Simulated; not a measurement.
**Ga(PH3)H3 (GaPH6): a spread of methods and bases**

How do the results and run time of Ga(PH3)H3 (GaPH6) respond when the settings are drawn wide?

Method: the settings change from run to run; program: unnamed code, Gaussian basis.

## Step 1: The relaxed structure

An earlier PBE0-D4 in a triple-zeta def2 set relaxation fixed the geometry.

8 atoms, charge 0, spin multiplicity 1.

Atoms are counted from 1 here; the program's logs count them from 0.

Bond lengths: Ga1–P2 2.523 Å, Ga1–H6 1.577 Å, Ga1–H7 1.576 Å, Ga1–H8 1.577 Å, P2–H3 1.410 Å, P2–H4 1.410 Å, P2–H5 1.410 Å. Angles: P2–Ga1–H6 96.6°, P2–Ga1–H7 97.2°, P2–Ga1–H8 96.4°, H6–Ga1–H7 118.7°, H6–Ga1–H8 118.6°, H7–Ga1–H8 118.7°, Ga1–P2–H3 119.4°, Ga1–P2–H4 118.8°, Ga1–P2–H5 119.4°, H3–P2–H4 98.2°, H3–P2–H5 98.2°, H4–P2–H5 98.2°.

## Step 2: HF/cc-pVDZ

Input file in.yaml:

```yaml
crystal:
  periodic: [false, false, false]
  atoms:
    - {symbol: Ga, position_ang: [-0.005123, 0.010980, -1.450052]}
    - {symbol: P, position_ang: [0.001957, -0.003456, 1.072656]}
    - {symbol: H, position_ang: [0.693455, 1.008728, 1.769680]}
    - {symbol: H, position_ang: [0.546273, -1.117894, 1.743474]}
    - {symbol: H, position_ang: [-1.222254, 0.072172, 1.768408]}
    - {symbol: H, position_ang: [1.560545, -0.016768, -1.634468]}
    - {symbol: H, position_ang: [-0.765231, 1.379072, -1.637245]}
    - {symbol: H, position_ang: [-0.809632, -1.332834, -1.632453]}
basis:
  gaussian: {orbitals: cc-pVDZ}
hamiltonian: {xc: {name: HF}}
scf: {omitted_lower_state_checks: [starts]}
```

The run is started by

```bash
> dft run in.yaml --threads 4 --pin off --events-out ev --progress --plain --max-ram 3916MiB
```

Output:

```text
Functional definition: HF
  name "HF"
  cite "Fock, Z. Phys. 61, 126 (1930) doi:10.1007/BF01340294"
  parent pbe
  exchange = exact_x
  correlation = 0
these checks for a lower state are left out or cut short: starts
771 factors; integrals over basis functions are off by at most 1.0e-3 eV
mean field evaluation 1: about -61698.2434 eV, gradient 1.4e1 eV
mean field evaluation 2: about -61698.2637 eV, gradient 1.4e1 eV
mean field evaluation 4: about -61699.3466 eV, gradient 8.9e-1 eV
mean field evaluation 8: about -61699.3510 eV, gradient 3.0e-4 eV
mean field -61699.35100247 eV, -2267.4093280186 hartree, gradient 1.5e-5 eV, S^2 0.000000; 0 other end points of the search recorded, 0 dependent functions left out
reference -61699.35100247 eV, -2267.4093280186 hartree; 26, 26 occupied and 49, 49 virtual orbitals, 771 factors
Total energy: -61699.35100247 eV, -2267.4093280186 hartree
Checks for a lower state left out: starts
```

Run time: 0.3 s. Hardware: 4 threads of Arm Neoverse V2, shared host.

## Step 3: HSE06/6-31G

This run has coordinates scaled by 0.92, high accuracy.

Input file in.yaml:

```yaml
crystal:
  periodic: [false, false, false]
  atoms:
    - {symbol: Ga, position_ang: [-0.004713, 0.010102, -1.334048]}
    - {symbol: P, position_ang: [0.001800, -0.003179, 0.986843]}
    - {symbol: H, position_ang: [0.637979, 0.928029, 1.628105]}
    - {symbol: H, position_ang: [0.502571, -1.028462, 1.603996]}
    - {symbol: H, position_ang: [-1.124474, 0.066398, 1.626936]}
    - {symbol: H, position_ang: [1.435701, -0.015427, -1.503711]}
    - {symbol: H, position_ang: [-0.704013, 1.268746, -1.506265]}
    - {symbol: H, position_ang: [-0.744861, -1.226208, -1.501856]}
basis:
  gaussian: {orbitals: 6-31G}
hamiltonian: {xc: {name: HSE06}}
accuracy: high
scf: {omitted_lower_state_checks: [starts]}
```

Same command.

Output, shortened:

```text
Functional definition: HSE06
  name "HSE06"
  cite "Heyd, Scuseria & Ernzerhof, J. Chem. Phys. 118, 8207 (2003) doi:10.1063/1.1564060"
  cite "Krukau, Vydrov, Izmaylov & Scuseria, J. Chem. Phys. 125, 224106 (2006) doi:10.1063/1.2404663"
  cite "Heyd & Scuseria, J. Chem. Phys. 120, 7274 (2004) doi:10.1063/1.1668634"
  cite "Ernzerhof & Perdew, J. Chem. Phys. 109, 3313 (1998) doi:10.1063/1.476928"
  cite "Perdew, Burke & Ernzerhof, Phys. Rev. Lett. 77, 3865 (1996) doi:10.1103/PhysRevLett.77.3865"
  parent pbe
[...]
  # The whole range is PBE's own exchange, as in plane waves. The composition of these papers is wPBEh.
[...]
1147 factors; integrals over basis functions are off by at most 7.3e-9 eV
97 factors; integrals over basis functions are off by at most 1.1e-9 eV
[...]
mean field -61740.56507360 eV, -2268.9239171967 hartree, gradient 2.9e-8 eV, S^2 0.000000; 0 other end points of the search recorded, 0 dependent functions left out
reference -61740.56507857 eV, -2268.9239173794 hartree; 26, 26 occupied and 28, 28 virtual orbitals, 1147 factors
Total energy: -61740.56507857 eV, -2268.9239173794 hartree
Checks for a lower state left out: starts
```

Run time: 1.3 s. Hardware: 4 threads of Arm Neoverse V2, shared host.

## Step 4: B2GP-PLYP/def2-SVP

This run has atoms shaken by 0.08 Å, a grid of angular degree 47, high accuracy.

Input file in.yaml:

```yaml
crystal:
  periodic: [false, false, false]
  atoms:
    - {symbol: Ga, position_ang: [-0.134888, -0.053331, -1.509038]}
    - {symbol: P, position_ang: [-0.006692, 0.027584, 1.037554]}
    - {symbol: H, position_ang: [0.619468, 0.887935, 1.780632]}
    - {symbol: H, position_ang: [0.491185, -1.265252, 1.934778]}
    - {symbol: H, position_ang: [-1.245626, 0.196298, 1.796794]}
    - {symbol: H, position_ang: [1.555457, -0.019282, -1.531640]}
    - {symbol: H, position_ang: [-0.719858, 1.300928, -1.673153]}
    - {symbol: H, position_ang: [-0.837836, -1.374788, -1.704764]}
basis:
  gaussian: {orbitals: def2-SVP, final_grid: {core_spheres: 20, valence_spheres: 16, degree: 47}}
hamiltonian: {xc: {name: B2GP-PLYP}}
accuracy: high
scf: {omitted_lower_state_checks: [starts]}
```

The command is unchanged.

Output, shortened:

```text
Functional definition: B2GP-PLYP
  name "B2GP-PLYP"
  cite "Karton, Tarnopolsky, Lamère, Schatz & Martin, J. Phys. Chem. A 112, 12868 (2008) doi:10.1021/jp801805p"
  cite "Becke, Phys. Rev. A 38, 3098 (1988) doi:10.1103/PhysRevA.38.3098"
  cite "Lee, Yang & Parr, Phys. Rev. B 37, 785 (1988) doi:10.1103/PhysRevB.37.785"
[...]
1710 factors; integrals over basis functions are off by at most 8.8e-9 eV
[...]
mean field -61729.74341577 eV, -2268.5262286066 hartree, gradient 3.1e-8 eV, S^2 0.000000; 0 other end points of the search recorded, 0 dependent functions left out
14 core orbitals not correlated: weight in the atoms' cores, before any rotation towards them, 1.000 or more for the frozen orbitals, at most 0.000 for the correlated occupied ones
reference -61729.74343648 eV, -2268.5262293677 hartree; 12, 12 occupied and 54, 54 virtual orbitals, 1710 factors
second order -11.76643508 eV of doubles, -0.00000000 eV of singles
Total energy: -61733.97935311 eV, -2268.6818964326 hartree
Checks for a lower state left out: starts
```

Wall time 1.8 s (4 threads of Arm Neoverse V2, shared host).

## Step 5: wB97/cc-pVDZ

Options: multiplicity 3.

Input file in.yaml:

```yaml
crystal:
  periodic: [false, false, false]
  atoms:
    - {symbol: Ga, position_ang: [-0.005123, 0.010980, -1.450052]}
    - {symbol: P, position_ang: [0.001957, -0.003456, 1.072656]}
    - {symbol: H, position_ang: [0.693455, 1.008728, 1.769680]}
    - {symbol: H, position_ang: [0.546273, -1.117894, 1.743474]}
    - {symbol: H, position_ang: [-1.222254, 0.072172, 1.768408]}
    - {symbol: H, position_ang: [1.560545, -0.016768, -1.634468]}
    - {symbol: H, position_ang: [-0.765231, 1.379072, -1.637245]}
    - {symbol: H, position_ang: [-0.809632, -1.332834, -1.632453]}
basis:
  gaussian: {orbitals: cc-pVDZ}
magnetization: {spin_polarized: true, initial_magnetization: 2}
hamiltonian: {xc: {name: wB97}}
scf: {omitted_lower_state_checks: [starts]}
output: {forces: true}
```

Launched as before.

Output, shortened:

```text
Functional definition: wB97
  name "wB97"
  cite "Chai & Head-Gordon, J. Chem. Phys. 128, 084106 (2008) doi:10.1063/1.2834918"
  cite "Becke, J. Chem. Phys. 107, 8554 (1997) doi:10.1063/1.475007"
[...]
  # The coefficients of nought are those of the uniform gas.
[...]
      + integral(e_c_pw_opposite_spin*poly(b97_u_opposite, 1, cos1, cos2, cos3, cos4))
[...]
988 factors; their error is unknown
329 factors; integrals over basis functions are off by at most 1.9e-5 eV
[...]
mean field -61759.63169020 eV, -2269.6246024330 hartree, gradient 6.7e-8 eV, S^2 2.007669; 0 other end points of the search recorded, 0 dependent functions left out
[...]
reference -61759.63168130 eV, -2269.6246021060 hartree; 27, 25 occupied and 48, 50 virtual orbitals, 988 factors
Total energy: -61759.63168130 eV, -2269.6246021060 hartree
Atom 0 at    -0.005123     0.010980    -1.450052 Å, force    -0.154900     0.005619    -1.132924 eV/Å
Atom 1 at     0.001957    -0.003456     1.072656 Å, force    -2.929057     0.302195    -0.516678 eV/Å
Atom 2 at     0.693455     1.008728     1.769680 Å, force     1.921744     1.164781     1.050993 eV/Å
Atom 3 at     0.546273    -1.117894     1.743474 Å, force     1.710312    -1.471025     1.021067 eV/Å
Atom 4 at    -1.222254     0.072172     1.768408 Å, force    -0.492288     0.019168    -0.866433 eV/Å
Atom 5 at     1.560545    -0.016768    -1.634468 Å, force    -0.058084     0.001399     0.291642 eV/Å
Atom 6 at    -0.765231     1.379072    -1.637245 Å, force     0.000970    -0.030342     0.089561 eV/Å
Atom 7 at    -0.809632    -1.332834    -1.632453 Å, force     0.001304     0.008205     0.062772 eV/Å
Dipole moment:    -0.082984     0.001905     0.316013 e Å
Checks for a lower state left out: starts
```

Wall time 14 s (4 threads of Arm Neoverse V2, shared host).

Largest force 2.990 eV/Å, dipole 1.57 D, ⟨S²⟩ 2.008.

## Step 6: The runs in one table

```
             level  charge  multiplicity  geometry  functions  energy (eV)   time
        HF/cc-pVDZ       0             1   relaxed         75   -61699.351  0.3 s
       HSE06/6-31G       0             1    scaled         54   -61740.565  1.3 s
B2GP-PLYP/def2-SVP       0             1    shaken         80   -61733.979  1.8 s
      wB97/cc-pVDZ       0             3   relaxed         75   -61759.632   14 s
```

## Step 7: What came out

| quantity | value |
| --- | --- |
| runs | 4 |
| quickest | HF/cc-pVDZ, 0.3 s |
| slowest | wB97/cc-pVDZ, 14 s |

In words: The runs differ in state or geometry as well as level, so their energies can't be set against each other. wB97/cc-pVDZ took 45 times as long as HF/cc-pVDZ. The jobs differ in tasks and options as well as level.
